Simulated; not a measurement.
# In2O3: freezing in a mode, part 2 of 2

This session takes In2O3 and sets out to freeze in mode 13 at growing amplitude.

DFT r2SCAN, scalar-relativistic, plane waves, PAW.

**8. At x = 0.175 Å**

input.yaml reads:

```yaml
crystal:
  lattice:
    - [2.7539365881, 1.5899860304, 4.8534198897]
    - [-2.7539365881, 1.5899860304, 4.8534198897]
    - [0.0, -3.1799720609, 4.8534198897]
  atoms:
    - { symbol: In, position: [0.3547982664, 0.3547982664, 0.3547982664] }
    - { symbol: In, position: [0.1406574548, 0.1406574548, 0.1406574548] }
    - { symbol: In, position: [0.6406574548, 0.6406574548, 0.6406574548] }
    - { symbol: In, position: [0.8547982664, 0.8547982664, 0.8547982664] }
    - { symbol: O, position: [0.5652693953, 0.9721213143, 0.245221641] }
    - { symbol: O, position: [0.245221641, 0.5652693953, 0.9721213143] }
    - { symbol: O, position: [0.9721213143, 0.245221641, 0.5652693953] }
    - { symbol: O, position: [0.4721213143, 0.0652693953, 0.745221641] }
    - { symbol: O, position: [0.745221641, 0.4721213143, 0.0652693953] }
    - { symbol: O, position: [0.0652693953, 0.745221641, 0.4721213143] }
basis:
  ecutwfc: 500
kpoints:
  mp_grid: { grid: [6, 6, 6] }
hamiltonian:
  xc: r2scan
scf:
  occupations: { method: gaussian, width: 0.05 }
output:
  forces: true
  stress: true
  eigenvalues: true
```

Started as:

```sh
> dft run input.yaml --threads 2 --pin off --max-ram 5120MiB --backend cpu --events-out ev --progress --plain --runs-dir out
```

Standard output, cut to the lines that bear on the results:

```text
[...]
SCF converged after 7 iterations
Free energy (F): -25861.029499 eV
[...]
E sigma→0 (E₀):  -25861.029499 eV
Fermi energy:    9.373945 eV
[...]
--- Forces (eV/Å), atoms counted from 1 ---
  atom   1  In     0.00000000    -0.00000000     1.45047399
  atom   2  In     0.00000000    -0.00000000     0.52854854
  atom   3  In     0.00000000    -0.00000000     0.52854854
  atom   4  In     0.00000000    -0.00000000     1.45047399
  atom   5  O      0.40607512    -0.30137400    -0.65966637
  atom   6  O      0.05795998     0.50235837    -0.65966637
  atom   7  O     -0.46403510    -0.20098437    -0.65966637
  atom   8  O     -0.40607512    -0.30137400    -0.65966637
[...]
--- Stress (GPa, compression-positive) ---
        1.061465       0.000000       0.000000
        0.000000       1.061465      -0.000000
        0.000000      -0.000000       1.635173
  P = ⅓ Tr σ = 1.2527 GPa (12.527 kbar)
--- Band table (eV; the first three rows and the last of 32) ---
[...]
```

Wall time 9.9 s (2 threads of Intel Xeon 6975P-C (Granite Rapids), shared host); peak memory 0.87 GiB.

**9. Point x = 0.125 Å**

input.yaml reads:

```yaml
crystal:
  lattice:
    - [2.7539365881, 1.5899860304, 4.8534198897]
    - [-2.7539365881, 1.5899860304, 4.8534198897]
    - [0.0, -3.1799720609, 4.8534198897]
  atoms:
    - { symbol: In, position: [0.3554474491, 0.3554474491, 0.3554474491] }
    - { symbol: In, position: [0.1413066375, 0.1413066375, 0.1413066375] }
    - { symbol: In, position: [0.6413066375, 0.6413066375, 0.6413066375] }
    - { symbol: In, position: [0.8554474491, 0.8554474491, 0.8554474491] }
    - { symbol: O, position: [0.5599278653, 0.9667797843, 0.2465868865] }
    - { symbol: O, position: [0.2465868865, 0.5599278653, 0.9667797843] }
    - { symbol: O, position: [0.9667797843, 0.2465868865, 0.5599278653] }
    - { symbol: O, position: [0.4667797843, 0.0599278653, 0.7465868865] }
    - { symbol: O, position: [0.7465868865, 0.4667797843, 0.0599278653] }
    - { symbol: O, position: [0.0599278653, 0.7465868865, 0.4667797843] }
basis:
  ecutwfc: 500
kpoints:
  mp_grid: { grid: [6, 6, 6] }
hamiltonian:
  xc: r2scan
scf:
  occupations: { method: gaussian, width: 0.05 }
output:
  forces: true
  stress: true
  eigenvalues: true
```

Started as:

```sh
> dft run input.yaml --threads 2 --pin off --max-ram 5120MiB --backend cpu --events-out ev --progress --plain --runs-dir out
```

Standard output, cut to the lines that bear on the results:

```text
[...]
SCF converged after 7 iterations
Free energy (F): -25861.246557 eV
[...]
E sigma→0 (E₀):  -25861.246557 eV
Fermi energy:    9.351190 eV
[...]
--- Forces (eV/Å), atoms counted from 1 ---
  atom   1  In     0.00000000    -0.00000000     0.93182915
  atom   2  In     0.00000000    -0.00000000     0.45851337
  atom   3  In     0.00000000    -0.00000000     0.45851337
  atom   4  In     0.00000000    -0.00000000     0.93182915
  atom   5  O      0.20762007    -0.21546929    -0.46344831
  atom   6  O      0.08279185     0.28753890    -0.46344831
  atom   7  O     -0.29041192    -0.07206961    -0.46344831
  atom   8  O     -0.20762007    -0.21546929    -0.46344831
[...]
--- Stress (GPa, compression-positive) ---
        0.531393       0.000000      -0.000000
        0.000000       0.531393      -0.000000
       -0.000000      -0.000000       0.861191
  P = ⅓ Tr σ = 0.6413 GPa (6.413 kbar)
--- Band table (eV; the first three rows and the last of 32) ---
[...]
```

It took 9.7 s on 2 threads of Intel Xeon 6975P-C (Granite Rapids), shared host; peak memory 0.86 GiB.

**10. x = 0.075 Å**

input.yaml reads:

```yaml
crystal:
  lattice:
    - [2.7539365881, 1.5899860304, 4.8534198897]
    - [-2.7539365881, 1.5899860304, 4.8534198897]
    - [0.0, -3.1799720609, 4.8534198897]
  atoms:
    - { symbol: In, position: [0.3560966318, 0.3560966318, 0.3560966318] }
    - { symbol: In, position: [0.1419558202, 0.1419558202, 0.1419558202] }
    - { symbol: In, position: [0.6419558202, 0.6419558202, 0.6419558202] }
    - { symbol: In, position: [0.8560966318, 0.8560966318, 0.8560966318] }
    - { symbol: O, position: [0.5545863354, 0.9614382544, 0.2479521319] }
    - { symbol: O, position: [0.2479521319, 0.5545863354, 0.9614382544] }
    - { symbol: O, position: [0.9614382544, 0.2479521319, 0.5545863354] }
    - { symbol: O, position: [0.4614382544, 0.0545863354, 0.7479521319] }
    - { symbol: O, position: [0.7479521319, 0.4614382544, 0.0545863354] }
    - { symbol: O, position: [0.0545863354, 0.7479521319, 0.4614382544] }
basis:
  ecutwfc: 500
kpoints:
  mp_grid: { grid: [6, 6, 6] }
hamiltonian:
  xc: r2scan
scf:
  occupations: { method: gaussian, width: 0.05 }
output:
  forces: true
  stress: true
  eigenvalues: true
```

Started as:

```sh
> dft run input.yaml --threads 2 --pin off --max-ram 5120MiB --backend cpu --events-out ev --progress --plain --runs-dir out
```

Standard output, cut to the lines that bear on the results:

```text
[...]
SCF converged after 7 iterations
Free energy (F): -25861.389535 eV
[...]
E sigma→0 (E₀):  -25861.389535 eV
Fermi energy:    9.334153 eV
[...]
--- Forces (eV/Å), atoms counted from 1 ---
  atom   1  In     0.00000000    -0.00000000     0.49703218
  atom   2  In     0.00000000    -0.00000000     0.32743046
  atom   3  In     0.00000000    -0.00000000     0.32743046
  atom   4  In     0.00000000    -0.00000000     0.49703218
  atom   5  O      0.07562949    -0.12924654    -0.27481701
  atom   6  O      0.07411605     0.13012033    -0.27481701
  atom   7  O     -0.14974553    -0.00087379    -0.27481701
  atom   8  O     -0.07562949    -0.12924654    -0.27481701
[...]
--- Stress (GPa, compression-positive) ---
        0.192614       0.000000      -0.000000
        0.000000       0.192614      -0.000000
        0.000000      -0.000000       0.327037
  P = ⅓ Tr σ = 0.2374 GPa (2.374 kbar)
--- Band table (eV; the first three rows and the last of 32) ---
[...]
```

Run time: 9.5 s. Hardware: 2 threads of Intel Xeon 6975P-C (Granite Rapids), shared host; peak memory 0.87 GiB.

**11. Point x = 0.025 Å**

input.yaml reads:

```yaml
crystal:
  lattice:
    - [2.7539365881, 1.5899860304, 4.8534198897]
    - [-2.7539365881, 1.5899860304, 4.8534198897]
    - [0.0, -3.1799720609, 4.8534198897]
  atoms:
    - { symbol: In, position: [0.3567458145, 0.3567458145, 0.3567458145] }
    - { symbol: In, position: [0.1426050029, 0.1426050029, 0.1426050029] }
    - { symbol: In, position: [0.6426050029, 0.6426050029, 0.6426050029] }
    - { symbol: In, position: [0.8567458145, 0.8567458145, 0.8567458145] }
    - { symbol: O, position: [0.5492448055, 0.9560967245, 0.2493173773] }
    - { symbol: O, position: [0.2493173773, 0.5492448055, 0.9560967245] }
    - { symbol: O, position: [0.9560967245, 0.2493173773, 0.5492448055] }
    - { symbol: O, position: [0.4560967245, 0.0492448055, 0.7493173773] }
    - { symbol: O, position: [0.7493173773, 0.4560967245, 0.0492448055] }
    - { symbol: O, position: [0.0492448055, 0.7493173773, 0.4560967245] }
basis:
  ecutwfc: 500
kpoints:
  mp_grid: { grid: [6, 6, 6] }
hamiltonian:
  xc: r2scan
scf:
  occupations: { method: gaussian, width: 0.05 }
output:
  forces: true
  stress: true
  eigenvalues: true
```

Started as:

```sh
> dft run input.yaml --threads 2 --pin off --max-ram 5120MiB --backend cpu --events-out ev --progress --plain --runs-dir out
```

Standard output, cut to the lines that bear on the results:

```text
Warning: RAYON_NUM_THREADS=2 ignored (pool sized by the plan → 2); use --threads N
[...]
[... 4 set-up lines as earlier in the session ...]
[...]
Crystal: 10 atoms, lattice volume = 127.511 Å³
Basis set: ecut = 500 eV, 3227 PW (Γ), exchange–correlation on 180×180×180 points (64 copies of the dense FFT grid, shifted against one another)
Bands: 54, of which v1, the nominal top of the filled ones, is band 44 counted from 1 (43 counted from 0)
[... 2 set-up lines as earlier in the session ...]
k-points: 32 of 216 (time reversal used)
[...]
SCF converged after 7 iterations
Free energy (F): -25861.460481 eV
[...]
E sigma→0 (E₀):  -25861.460481 eV
Fermi energy:    9.336795 eV
[...]
--- Forces (eV/Å), atoms counted from 1 ---
  atom   1  In    -0.00000000    -0.00000000     0.14475215
  atom   2  In    -0.00000000    -0.00000000     0.12839773
  atom   3  In     0.00000000    -0.00000000     0.12839773
  atom   4  In     0.00000000    -0.00000000     0.14475215
  atom   5  O      0.00974188    -0.04306446    -0.09104607
  atom   6  O      0.03242398     0.02996894    -0.09104607
  atom   7  O     -0.04216586     0.01309552    -0.09104607
  atom   8  O     -0.00974188    -0.04306446    -0.09104607
[...]
--- Stress (GPa, compression-positive) ---
        0.027723       0.000000      -0.000000
        0.000000       0.027723      -0.000000
       -0.000000      -0.000000       0.054579
  P = ⅓ Tr σ = 0.0367 GPa (0.367 kbar)
--- Band table (eV; the first three rows and the last of 32) ---
[...]
```

Run time: 9.5 s. Hardware: 2 threads of Intel Xeon 6975P-C (Granite Rapids), shared host; peak memory 0.87 GiB.

**12. The scan collected**

The scan, with free energies counted from the undisturbed cell:

| x (Å) | ΔE (meV/cell) | force along the mode (eV/Å) | pressure (GPa) | gap on the mesh (eV) |
| --- | --- | --- | --- | --- |
| -0.200 | 577.0 | 5.875 | 1.6 | 1.61 |
| -0.100 | 142.2 | 2.858 | 0.4 | 1.77 |
| 0.000 | 0.0 | 0.000 | 0.0 | 1.80 |
| 0.025 | 8.8 | -0.707 | 0.0 | 1.80 |
| 0.050 | 35.4 | -1.418 | 0.1 | 1.80 |
| 0.075 | 79.8 | -2.134 | 0.2 | 1.79 |
| 0.125 | 222.8 | -3.592 | 0.6 | 1.73 |
| 0.150 | 321.9 | -4.339 | 0.9 | 1.70 |
| 0.175 | 439.8 | -5.100 | 1.3 | 1.65 |

Not run, since symmetry makes them alike: 0.200 repeats -0.200, -0.150 repeats 0.150, 0.100 repeats -0.100, -0.050 repeats 0.050. Energy, pressure and gap are the same there.

**13. Summary of results**

What follows sums up all 2 parts.

| quantity | value |
| --- | --- |
| harmonic wavenumber of the mode | 262 cm⁻¹ |
| the same from the force at an amplitude of 0.025 Å | 262 cm⁻¹ |

**Reading.** The force at the smallest amplitude gives 262 cm⁻¹ against 262 cm⁻¹ from the phonon run, so the curve is close to a parabola there. The undisturbed cell stays the lowest of the sampled points. The gap on the mesh stays between 1.61 and 1.80 eV.

Spin-orbit coupling is left out, though the cell holds In; it can move the gap.
